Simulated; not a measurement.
# CuF2 (P2_1/c): probes of nuclei, edges and cores, part 2 of 4

Aim: for CuF2 (P2_1/c) in the cell below, make these runs: field gradients and densities at the nuclei; the cell as listed in the source, atoms relaxed; band edges over the zone; levels beside the band edges.

DFT r²SCAN, scalar-relativistic, plane waves, PAW. Earlier steps stand in the parts before. The runs add the D3(BJ) dispersion term to the functional named.

**3. The cell as listed in the source**

File input.yaml:

```yaml
crystal:
  lattice:
    - [2.7868682953, 0.0, -4.5589330534]
    - [0.0, 4.54, 0.0]
    - [3.8531317047, 0.0, 4.5589330534]
  atoms:
    - { symbol: Cu, position: [0.0, 0.0, 0.0], spin: 0.82 }
    - { symbol: Cu, position: [-0.5, 0.5, 0.0], spin: -0.82 }
    - { symbol: F, position: [-0.1648057771, 0.3019933552, 0.124951445] }
    - { symbol: F, position: [0.1648057771, 0.8019933552, 0.375048555] }
    - { symbol: F, position: [-0.3351942239, 0.6980066442, 0.3750485552] }
    - { symbol: F, position: [-0.6648057761, 0.1980066442, 0.1249514448] }
    - { symbol: Cu, position: [0.5, 0.0, 0.5], spin: -0.82 }
    - { symbol: Cu, position: [0.0, 0.5, 0.5], spin: 0.82 }
    - { symbol: F, position: [0.3351942239, 0.3019933558, 0.6249514448] }
    - { symbol: F, position: [0.6648057761, 0.8019933558, 0.8750485552] }
    - { symbol: F, position: [0.1648057771, 0.6980066448, 0.875048555] }
    - { symbol: F, position: [-0.1648057771, 0.1980066448, 0.624951445] }
basis:
  ecutwfc: 500
  ecutrho_ratio: 4
kpoints:
  mp_grid: { grid: [6, 6, 4] }
hamiltonian:
  xc: r2scan
  dispersion: d3bj
scf:
  occupations: { method: gaussian, width: 0.05 }
output:
  forces: true
  stress: true
  eigenvalues: true
  populations: true
  efg: { contact_densities: true, quadrupole_moments_barn: { Cu: -0.22 } }
magnetization:
  spin_polarized: true
relax:
  f_tol: 0.01
  max_steps: 40
```

Command:

```console
$ dft run input.yaml --threads 8 --pin off --max-ram 22528MiB --backend cpu --events-out ev --progress --plain --runs-dir out
```

The log of the run:

```text
Warning: the engine holds no damping parameters fitted to this dispersion correction and functional, so the run takes those fitted to r2scan beside the three-body term, which d3bj leaves out (hamiltonian.dispersion, under Limitations)
Warning: output.stress: scf.convergence.dr2_threshold = 1e-7 eV (the SCF's general default) is looser than the 1.2e-9 eV advised for a printed stress (1e-10 eV for each atom of the cell: 12). What an SCF threshold leaves in a stress goes as its square root, and in the free energy as the threshold itself, and one threshold admits the most on a small cell: of the crystals measured, under no hybrid functional and no lock of the moments, on runs that ended without the residual-converged pass, on stresses that held no estimate of that error, the worst erred by over 100 MPa in a component at 1e-7 eV an atom and by under 5 at 1e-10. Every solve of this run answers to scf.convergence.dr2_threshold, and the tensor of one is reported: a single SCF on the reported geometry and on this run's grids (its basis.xc_grid and basis.ecutrho_ratio typed), with scf.convergence.dr2_threshold at 1.2e-9 eV or tighter, prints it and tightens no other solve. Else set scf.convergence.dr2_threshold to 1.2e-9 eV or tighter. The threshold is an SCF's pass mark: one that does not reach it within its budget of iterations ends unconverged, or closes short of it on a stop that the run arms, and scf.convergence.dr2_threshold's page says what that costs each kind of run
Warning: RAYON_NUM_THREADS=8 ignored (pool sized by the plan → 8); use --threads N
Engine: dft, x86_64-unknown-linux-gnu
Pseudopotentials: kind: paw
Pseudopotential: Cu, paw, valence charge 19, recommended cutoff 500 eV (meta_gga), Cu.paw
Pseudopotential: F, paw, valence charge 7, recommended cutoff 500 eV (meta_gga), F.paw
Functional definition: r2SCAN
  parameter k0 = 0.174
  parameter k1 = 0.065
  parameter a1 = 4.9479
  exchange = r2scan_x(k0 = k0, k1 = k1, a1 = a1)
  correlation = r2scan_c
Crystal: 12 atoms, lattice volume = 137.432 Å³
Basis set: ecut = 500 eV, 3515 PW (Γ), exchange–correlation on 160×144×180 points (64 copies of the dense FFT grid, shifted against one another)
Bands: 82, of which v1, the nominal top of the filled ones, is band 66 counted from 1 (65 counted from 0)
Symmetry: 4 space group operations
Space group: P21/c (ITA 14), of the structure as read, at distance tolerance 5.2e-5 Å
Magnetic group: BNS 14.80 (UNI 87), of the structure as read, at distance tolerance 5.2e-5 Å
k-points: 56 of 144
Non-local potential: Cu, projectors of the file, l = 0: 3, l = 1: 2, l = 2: 3, l = 3: 1
Non-local potential: F, projectors of the file, l = 0: 2, l = 1: 2, l = 2: 1
PAW form: soft (Blöchl's): semilocal exchange-correlation on the pseudo side does not see the compensation charge
PAW frozen core: Cu, regenerated for the run's functional (the file was generated under x = pbe(κ = 0.804, μ = 0.2195149727645171), c = pbe(β = 0.06672455060314922))
PAW frozen core: F, regenerated for the run's functional (the file was generated under x = pbe(κ = 0.804, μ = 0.2195149727645171), c = pbe(β = 0.06672455060314922))
PAW one-centre angular grid: Cu, 590 points (default); XC on 160 Gauss nodes
PAW one-centre angular grid: F, 302 points (default); XC on 160 Gauss nodes
Initial density: superposition of atomic densities (chi_scale 0.1, normalization cell, long waves kept (reshape's long-wave potential 0.01 eV rms))
Starting moments: Σ|m| = 3.28 μB on 4 of 12 sites
Starting magnetic order: antiferromagnet; a translation exchanges its spin sublattices: spin-degenerate at every k-point
Initial wavefunctions: pseudopotential atomic-orbital guess
Functional: x = r2scan, c = r2scan; τ floored in thin density (d = 2e-4 eV/Å³)
the translation (0.5, 0, 0.5) carries every atom to within crystal.symmetry.tolerance of an atom of its element with the starting moment reversed, but both spin channels are solved: the dense FFT box has an odd point count along it
SCF iter   1: F=—  HF=-33013.987901 eV  |F-HF|=—  |Δ(HF+E_count)|=         —  Δρ=1.45e-1 (↑1.45e-1 ↓1.45e-1)  dr2=6.75e1  dr2_τ=1.14e-1  dr2_m=4.67e0  M=-0.000 μB ∫|m|=0.795 μB  β_m=0.30  ethr=3.10e-3  ⟨swp⟩=5.3  Hψ=32368  notcnv=0  defer=188
preconditioner: auto → Kerker (q_TF=auto, 2.710 Å⁻¹)  [metal: Δε(μ)=0.008 eV  Ē_g=17.422 eV  σ=0.050 eV  W_gap=0.09  n_scr=42 (ndim 8)  ℏωp=31.7 eV  f_vac=0.123  D(μ)=8.94/eV (n_scr^D=90)]
spin=Collinear: Kerker preconditioning applied to the charge; magnetization (m = ρ↑ − ρ↓) channel mixes plain (no charge-response kernel on spin).
SCF iter   2: F=—  HF=-33000.563885 eV  |F-HF|=—  |Δ(HF+E_count)|=    1.34e1  Δρ=4.03e-2 (↑4.03e-2 ↓4.03e-2)  dr2=4.89e0  dr2_τ=1.64e-1  dr2_m=4.91e-1  M=0.000 μB ∫|m|=1.967 μB  β_m=0.30  ethr=3.10e-3  ⟨swp⟩=3.0  Hψ=19606  notcnv=0  defer=984  κ⁻¹=1.0e0(r=1)
preconditioner: auto → Resta (q_TF=auto, 2.710 Å⁻¹)  ε∞=4.5  [insulator: Δε(μ)=0.219 eV  Ē_g=16.814 eV  σ=0.050 eV  W_gap=1.00  n_scr=42 (ndim 8)  ℏωp=31.7 eV  f_vac=0.122  D(μ)=0.01/eV (n_scr^D=0)  ε∞_Penn≈4.5]
spin=Collinear: Resta preconditioning applied to the charge; magnetization (m = ρ↑ − ρ↓) channel mixes plain (no charge-response kernel on spin).
SCF iter   3: F=—  HF=-33000.267924 eV  |F-HF|=—  |Δ(HF+E_count)|=   2.96e-1  Δρ=2.36e-2 (↑2.36e-2 ↓2.36e-2)  dr2=1.11e0  dr2_τ=2.28e-2  dr2_m=1.99e-1  M=-0.000 μB ∫|m|=2.565 μB  β_m=1.00  ethr=3.10e-3  ⟨swp⟩=3.0  Hψ=15869  notcnv=0  defer=1108  κ⁻¹=3.3e-3(r=2)
SCF iter   4: F=—  HF=-33001.342783 eV  |F-HF|=—  |Δ(HF+E_count)|=    1.07e0  Δρ=1.90e-2 (↑1.90e-2 ↓1.90e-2)  dr2=3.02e-1  dr2_τ=3.90e-3  dr2_m=2.80e-1  M=0.000 μB ∫|m|=3.215 μB  β_m=1.00  ethr=8.42e-4  ⟨swp⟩=3.0  Hψ=16868  notcnv=0  defer=1108  κ⁻¹=1.5e-3(r=3)
SCF iter   5: F=—  HF=-33001.914566 eV  |F-HF|=—  |Δ(HF+E_count)|=   5.72e-1  Δρ=1.27e-2 (↑1.27e-2 ↓1.27e-2)  dr2=3.77e-1  dr2_τ=1.65e-3  dr2_m=5.40e-2  M=0.000 μB ∫|m|=3.472 μB  β_m=1.00  ethr=2.29e-4  ⟨swp⟩=2.6  Hψ=18742  notcnv=0  defer=1192  κ⁻¹=2.4e-5(r=4)
SCF iter   6: F=—  HF=-33002.061327 eV  |F-HF|=—  |Δ(HF+E_count)|=   1.47e-1  Δρ=4.98e-3 (↑4.95e-3 ↓4.98e-3)  dr2=6.91e-2  dr2_τ=4.33e-4  dr2_m=2.67e-3  M=0.000 μB ∫|m|=3.538 μB  β_m=0.30  ethr=2.29e-4  ⟨swp⟩=2.1  Hψ=11586  notcnv=0  defer=1192
Mixer restart at iter 6: flushing history
spin-set hold released at iteration 6 (site moments contracting): the magnetisation degrees of freedom join the quasi-Newton model from the next iteration; the mixer history was flushed
SCF iter   7: F=—  HF=-33002.324202 eV  |F-HF|=—  |Δ(HF+E_count)|=   2.63e-1  Δρ=4.81e-3 (↑4.81e-3 ↓4.80e-3)  dr2=5.42e-2  dr2_τ=2.54e-4  dr2_m=8.17e-3  M=0.000 μB ∫|m|=3.596 μB  β_m=0.30  ethr=5.23e-5  ⟨swp⟩=2.0  Hψ=18182  notcnv=0  defer=1190  κ⁻¹=1.0e0(r=1)
SCF iter   8: F=—  HF=-33002.572508 eV  |F-HF|=—  |Δ(HF+E_count)|=   2.48e-1  Δρ=3.68e-3 (↑3.67e-3 ↓3.68e-3)  dr2=1.82e-2  dr2_τ=1.87e-4  dr2_m=1.08e-2  M=0.000 μB ∫|m|=3.672 μB  β_m=0.30  ethr=4.10e-5  ⟨swp⟩=2.0  Hψ=15988  notcnv=0  defer=1190  κ⁻¹=1.1e-1(r=2)
SCF iter   9: F=—  HF=-33002.609596 eV  |F-HF|=—  |Δ(HF+E_count)|=   3.71e-2  Δρ=1.58e-3 (↑1.58e-3 ↓1.55e-3)  dr2=2.90e-3  dr2_τ=3.39e-5  dr2_m=2.06e-3  M=0.000 μB ∫|m|=3.699 μB  β_m=0.30  ethr=1.38e-5  ⟨swp⟩=2.0  Hψ=15799  notcnv=0  defer=1190  κ⁻¹=8.9e-3(r=3)
SCF iter  10: F=—  HF=-33002.617820 eV  |F-HF|=—  |Δ(HF+E_count)|=   8.22e-3  Δρ=2.97e-4 (↑2.95e-4 ↓2.97e-4)  dr2=1.85e-4  dr2_τ=4.60e-6  dr2_m=2.52e-5  M=0.000 μB ∫|m|=3.714 μB  β_m=0.30  ethr=2.20e-6  ⟨swp⟩=2.0  Hψ=17271  notcnv=0  defer=1190  κ⁻¹=5.1e-3(r=4)
SCF iter  11: F=—  HF=-33002.619292 eV  |F-HF|=—  |Δ(HF+E_count)|=   1.47e-3  Δρ=2.49e-4 (↑2.49e-4 ↓2.49e-4)  dr2=7.15e-5  dr2_τ=1.05e-6  dr2_m=3.10e-5  M=0.000 μB ∫|m|=3.721 μB  β_m=0.30  ethr=1.40e-7  ⟨swp⟩=2.0  Hψ=16545  notcnv=0  defer=1190  κ⁻¹=3.0e-4(r=5)
SCF iter  12: F=—  HF=-33002.619281 eV  |F-HF|=—  |Δ(HF+E_count)|=   1.09e-5  Δρ=9.35e-5 (↑9.12e-5 ↓9.35e-5)  dr2=9.52e-6  dr2_τ=1.56e-7  dr2_m=6.36e-6  M=0.000 μB ∫|m|=3.720 μB  β_m=0.30  ethr=5.41e-8  ⟨swp⟩=2.1  Hψ=15018  notcnv=0  defer=1190  κ⁻¹=7.4e-5(r=6)
SCF iter  13: F=—  HF=-33002.619294 eV  |F-HF|=—  |Δ(HF+E_count)|=   1.25e-5  Δρ=6.39e-5 (↑6.39e-5 ↓6.31e-5)  dr2=6.16e-6  dr2_τ=5.35e-8  dr2_m=1.42e-6  M=0.000 μB ∫|m|=3.720 μB  β_m=0.30  ethr=1.89e-9  ⟨swp⟩=9.8  Hψ=40413  notcnv=0  κ⁻¹=3.1e-5(r=7)
SCF iter  14: F=-33002.619355 eV  HF=-33002.619354 eV  |F-HF|=1.45e-6  |Δ(HF+E_count)|=   6.02e-5  Δρ=2.55e-5 (↑2.55e-5 ↓2.55e-5)  dr2=5.86e-7  dr2_τ=1.25e-8  dr2_m=2.72e-7  M=0.000 μB ∫|m|=3.721 μB  ethr=1.89e-9  ⟨swp⟩=3.4  Hψ=36725  notcnv=0
SCF 1 converged in 14 iterations: F = -33002.619355 eV  dr2 = 5.86e-7
relax step   1: F+E_penalty+E_count = -33002.61935529 eV  Δ(F+E_penalty+E_count) = +0.000e0 eV  max|allowed force component| = 6.079e-2 eV/Å  Δτ_max = 0.0000 Å  (14 SCF iters, dr2 threshold 2.50e-6 eV, accepted)
[... 15 lines left out ...]
relax step   2: F+E_penalty+E_count = -33002.62092113 eV  Δ(F+E_penalty+E_count) = -1.566e-3 eV  max|allowed force component| = 4.788e-2 eV/Å  Δτ_max = 0.0041 Å  (7 SCF iters, dr2 threshold 2.31e-7 eV, accepted)
[... 14 lines left out ...]
relax step   3: F+E_penalty+E_count = -33002.62388622 eV  Δ(F+E_penalty+E_count) = -2.965e-3 eV  max|allowed force component| = 7.326e-3 eV/Å  Δτ_max = 0.0184 Å  (10 SCF iters, dr2 threshold 1.43e-7 eV, accepted)
[... 7 lines left out ...]
relax step   4: F+E_penalty+E_count = -33002.62388623 eV  Δ(F+E_penalty+E_count) = -1.875e-8 eV  max|allowed force component| = 7.340e-3 eV/Å  Δτ_max = 0.0000 Å  (2 SCF iters, accepted)
the translation (0.5, 0, 0.5) carries every atom to within crystal.symmetry.tolerance of an atom of its element with the starting moment reversed, but both spin channels are solved: the dense FFT box has an odd point count along it
iter 1 solved again at ethr=5.26e-12 eV; its pass at ethr=3.10e-3 eV (dr2=6.94e-9 eV) is discarded
SCF iter   1: F=—  HF=-33002.623886 eV  |F-HF|=—  |Δ(HF+E_count)|=         —  Δρ=3.52e-6 (↑3.52e-6 ↓3.52e-6)  dr2=6.94e-9  dr2_τ=3.20e-10  dr2_m=6.54e-9  M=0.000 μB ∫|m|=3.717 μB  β_m=0.30  ethr=5.26e-12  ⟨swp⟩=1.0  Hψ=25860  notcnv=0
spin=Collinear: Resta preconditioning applied to the charge; magnetization (m = ρ↑ − ρ↓) channel mixes plain (no charge-response kernel on spin).
SCF iter   2: F=-33002.623886 eV  HF=-33002.623886 eV  |F-HF|=3.31e-8  |Δ(HF+E_count)|=   2.44e-8  Δρ=3.01e-6 (↑3.01e-6 ↓3.01e-6)  dr2=4.96e-9  dr2_τ=2.17e-10  dr2_m=4.97e-9  M=0.000 μB ∫|m|=3.717 μB  ethr=5.26e-12  ⟨swp⟩=2.0  Hψ=17024  notcnv=0
SCF 5 converged in 2 iterations: F = -33002.623886 eV  dr2 = 4.96e-9
SCF converged after 2 iterations
Stability not checked: this state was not tested for a lower state beside it, because the mixer in use, unlike msr1, does not test its closes by its own steps (another_mixer; see scf.mixing.algorithm and scf.lower_state_search)
Magnetization: 0.0000 μB (66.0000 up, 66.0000 down)
Absolute magnetization: 3.6758 μB (∫|ρ↑−ρ↓|, with the PAW one-centre terms)
Spin contamination: 1.8624 ħ² per cell (⟨S²⟩ above its minimum at these occupations)
Per-site moments (μB) at R_I (Å): [(0.7432865572147901, 0.7846069272741303), (-0.7432864131493873, 0.7846064290103469), (-0.0001420049343267692, 0.7846069272741303), (-0.00014200493432673733, 0.7846069272741302), (0.000141986497254511, 0.7846064290103469), (0.00014198649725445317, 0.784606429010347), (-0.7432864131493871, 0.7846064290103468), (0.7432865572147891, 0.7846069272741302), (0.00014198649725437543, 0.7846064290103468), (0.00014198649725445932, 0.7846064290103469), (-0.00014200493432654665, 0.7846069272741305), (-0.0001420049343265252, 0.7846069272741306)]
Free energy (F): -33002.623886 eV
Harris-Foulkes:  -33002.623886 eV  (|F-HF|=3.31e-8)
Internal energy: -33002.623886 eV  (E = F + TS)
E sigma→0 (E₀):  -33002.623886 eV
Fermi energy:    6.424567 eV
--- Per-component energies (eV) ---
  E_band       = -2554.511031
  E_kinetic    = 2837.072502
  E_local      = -25305.809741  (includes V_loc(G=0)·N_el)
  E_nonlocal   = 2166.530368
  E_hartree    = 10775.275557
  E_xc         = -958.840052
  E_vxc        = -1408.827463  (∫ρ·V_xc dr)
  E_paw        = -8326.395445  (= ΣΔE_a)
  E_vpaw       = -2494.058279  (= ΣTr[D̂ρ^β])
  E_aug_tail   = 0.008917  (compensation charges beyond the density's cutoff)
  E_vtau       = 100.022482  (kinetic-family band-sum trace: ∫τ·v_τ [+ j·A + Jᵃ·Aᵃ] dr)
  E_ewald      = -14188.181327
  E_disp       = -0.829100  (pairwise vdW)
  E_core_change = -1.455564  (= ΣΔE_core)
  E_smearing   = -0.000000  (= −TS)
  E_closure    = 0.000000  (closes the sum)
  Σ components = -33002.623886   (vs F -33002.623886, Δ=0.00e0)
--- Forces (eV/Å), atoms counted from 1 ---
  atom   1  Cu     0.00000000     0.00000000     0.00000000
  atom   2  Cu     0.00000000     0.00000000     0.00000000
  atom   3  F      0.00271691    -0.00735642    -0.00042373
  atom   4  F     -0.00271691    -0.00735642     0.00042373
  atom   5  F     -0.00270356     0.00734124     0.00040738
  atom   6  F      0.00270356     0.00734124    -0.00040738
  atom   7  Cu     0.00000000     0.00000000     0.00000000
  atom   8  Cu     0.00000000     0.00000000     0.00000000
  atom   9  F      0.00270356    -0.00734124    -0.00040738
  atom  10  F     -0.00270356    -0.00734124     0.00040738
  atom  11  F     -0.00271691     0.00735642     0.00042373
  atom  12  F      0.00271691     0.00735642    -0.00042373
  max |Σ_I F_I| component: 1.73e-18 eV/Å
--- Stress (GPa, compression-positive) ---
       -1.028496      -0.000000       0.700443
       -0.000000      -1.021030       0.000000
        0.699448       0.000000      -1.439129
  P = ⅓ Tr σ = -1.1629 GPa (-11.629 kbar)
--- PAW observables at the nuclei: V_zz in 10²¹ V/m², potentials from the cell's mean, atoms counted from 1 ---
  atom   1  Cu V_zz =   -19.844997   η = 0.0843   by run symmetry: allowed   C_q = +105.5670 MHz
            electrostatic potential = -3752.165428 V   contact ρ = 147401.518854 e/Å³   contact ρ_s (e/Å³): all electrons -1.760421, valence +0.820139
  atom   2  Cu V_zz =   -19.844950   η = 0.0843   by run symmetry: allowed   C_q = +105.5667 MHz
            electrostatic potential = -3752.165434 V   contact ρ = 147401.518924 e/Å³   contact ρ_s (e/Å³): all electrons +1.760422, valence -0.820138
  atom   3  F  V_zz =   +11.639065   η = 0.7900   by run symmetry: allowed
            electrostatic potential = -737.466723 V   contact ρ = 3120.400223 e/Å³   contact ρ_s (e/Å³): all electrons -0.052785, valence -0.054085
  atom   4  F  V_zz =   +11.639065   η = 0.7900   by run symmetry: allowed
            electrostatic potential = -737.466723 V   contact ρ = 3120.400223 e/Å³   contact ρ_s (e/Å³): all electrons -0.052785, valence -0.054085
  atom   5  F  V_zz =   +11.639065   η = 0.7900   by run symmetry: allowed
            electrostatic potential = -737.466725 V   contact ρ = 3120.400225 e/Å³   contact ρ_s (e/Å³): all electrons +0.052782, valence +0.054082
  atom   6  F  V_zz =   +11.639065   η = 0.7900   by run symmetry: allowed
            electrostatic potential = -737.466725 V   contact ρ = 3120.400225 e/Å³   contact ρ_s (e/Å³): all electrons +0.052782, valence +0.054082
  atom   7  Cu V_zz =   -19.844950   η = 0.0843   by run symmetry: allowed   C_q = +105.5667 MHz
            electrostatic potential = -3752.165434 V   contact ρ = 147401.518924 e/Å³   contact ρ_s (e/Å³): all electrons +1.760422, valence -0.820138
  atom   8  Cu V_zz =   -19.844997   η = 0.0843   by run symmetry: allowed   C_q = +105.5670 MHz
            electrostatic potential = -3752.165428 V   contact ρ = 147401.518854 e/Å³   contact ρ_s (e/Å³): all electrons -1.760421, valence +0.820139
  atom   9  F  V_zz =   +11.639065   η = 0.7900   by run symmetry: allowed
            electrostatic potential = -737.466725 V   contact ρ = 3120.400225 e/Å³   contact ρ_s (e/Å³): all electrons +0.052782, valence +0.054082
  atom  10  F  V_zz =   +11.639065   η = 0.7900   by run symmetry: allowed
            electrostatic potential = -737.466725 V   contact ρ = 3120.400225 e/Å³   contact ρ_s (e/Å³): all electrons +0.052782, valence +0.054082
  atom  11  F  V_zz =   +11.639065   η = 0.7900   by run symmetry: allowed
            electrostatic potential = -737.466723 V   contact ρ = 3120.400223 e/Å³   contact ρ_s (e/Å³): all electrons -0.052785, valence -0.054085
  atom  12  F  V_zz =   +11.639065   η = 0.7900   by run symmetry: allowed
            electrostatic potential = -737.466723 V   contact ρ = 3120.400223 e/Å³   contact ρ_s (e/Å³): all electrons -0.052785, valence -0.054085
--- Band table (eV; the first three rows and the last of 112) ---
  k-point 0 ↑: bands = ["-110.8461", "-110.8460", "-109.4162", "-109.4162", "-67.2270", "-67.2270", "-67.1223", "-67.1223", "-65.5761", "-65.5759", "-65.3561", "-65.3561", "-65.3400", "-65.3400", "-65.1435", "-65.1433", "-18.7544", "-18.2804", "-18.1413", "-18.1278", "-18.0101", "-17.9880", "-17.9221", "-17.9170", "-1.6034", "-1.0211", "-0.7531", "-0.4679", "0.0449", "0.0496", "0.1326", "0.1416", "0.3416", "0.5378", "0.7298", "0.8259", "0.8286", "0.8958", "1.4360", "1.4396", "1.4663", "2.3022", "2.3942", "2.4690", "2.5788", "2.7088", "2.7366", "2.8926", "3.2303", "3.2424", "3.5927", "3.6801", "3.6827", "3.8120", "3.8847", "3.9866", "4.2029", "4.3354", "4.3561", "4.3927", "4.5571", "4.6787", "4.8066", "5.3290", "5.5591", "5.7651", "7.5054", "7.5387", "9.7532", "14.6213", "15.2234", "15.2990", "15.4390", "15.9573", "16.2861", "16.3946", "18.7953", "19.3373", "19.9989", "20.0384", "20.4309", "20.5698"]
[... 3 lines left out ...]
--- Relaxed structure (4 steps of the walk, 4 accepted, 0 SCFs on fresh bases) ---
  F+E_penalty+E_count = -33002.62388623 eV   max|allowed force component| = 7.340e-3 eV/Å
  atoms:
    - { symbol: Cu, position: [-1.195603671998146e-20, 7.960368373608696e-20, -4.762892859356092e-20] }
    - { symbol: Cu, position: [-0.5, 0.5, -2.7755575615628914e-17] }
    - { symbol: F, position: [-0.16841573312208907, 0.29920285501982624, 0.12362830809521685] }
    - { symbol: F, position: [0.16841573312208913, 0.7992028550198262, 0.37637169190478315] }
    - { symbol: F, position: [-0.3315844913490671, 0.7007973601446479, 0.3763716283464289] }
    - { symbol: F, position: [-0.6684155086509329, 0.20079736014464777, 0.12362837165357107] }
    - { symbol: Cu, position: [0.5000000000000001, 7.960368373608696e-20, 0.5000000000000001] }
    - { symbol: Cu, position: [5.551115123125783e-17, 0.5, 0.5] }
    - { symbol: F, position: [0.3315844913490673, 0.2992026398553522, 0.6236283716535712] }
    - { symbol: F, position: [0.6684155086509331, 0.7992026398553521, 0.8763716283464291] }
    - { symbol: F, position: [0.16841573312208924, 0.7007971449801738, 0.8763716919047831] }
    - { symbol: F, position: [-0.16841573312208913, 0.20079714498017373, 0.623628308095217] }
--- Löwdin populations: 12 sites ---
  site symbol       q [e]    m [muB]
     0     Cu     17.5957     0.7020
     1     Cu     17.5957    -0.7020
     2      F      7.6337     0.0015
     3      F      7.6337     0.0015
     4      F      7.6337    -0.0015
     5      F      7.6337    -0.0015
     6     Cu     17.5957    -0.7020
     7     Cu     17.5957     0.7020
     8      F      7.6337    -0.0015
     9      F      7.6337    -0.0015
    10      F      7.6337     0.0015
    11      F      7.6337     0.0015
  spilling = 0.004146 (of n_electrons = 132.000000)
```

It took 3.5 min on 8 threads of Intel Xeon at 2.50GHz (Skylake/Cascade Lake), shared host; peak memory 2.5 GiB.

Step by step:

| step | energy from step 1 (meV/atom) | largest force component (eV/Å) |
| --- | --- | --- |
| 1 | 0.0 | 0.061 |
| 2 | -0.1 | 0.048 |
| 3 | -0.4 | 0.007 |
| 4 | -0.4 | 0.007 |

Step 1 is the start.

Result: volume 11.453 Å³/atom, pressure -1.16 GPa, mesh gap 1.32 eV, moments in the atoms' spheres Cu 0.74, -0.74 μB.

```
site  Vzz (10²¹ V/m²)     η  isotope  CQ (MHz)
 Cu1          -19.845  0.08     63Cu    105.57
 Cu2          -19.845  0.08     63Cu    105.57
  F3           11.639  0.79        -         -
  F4           11.639  0.79        -         -
  F5           11.639  0.79        -         -
  F6           11.639  0.79        -         -
 Cu7          -19.845  0.08     63Cu    105.57
 Cu8          -19.845  0.08     63Cu    105.57
  F9           11.639  0.79        -         -
 F10           11.639  0.79        -         -
 F11           11.639  0.79        -         -
 F12           11.639  0.79        -         -
```

(Part 2 of 4 ends here.)
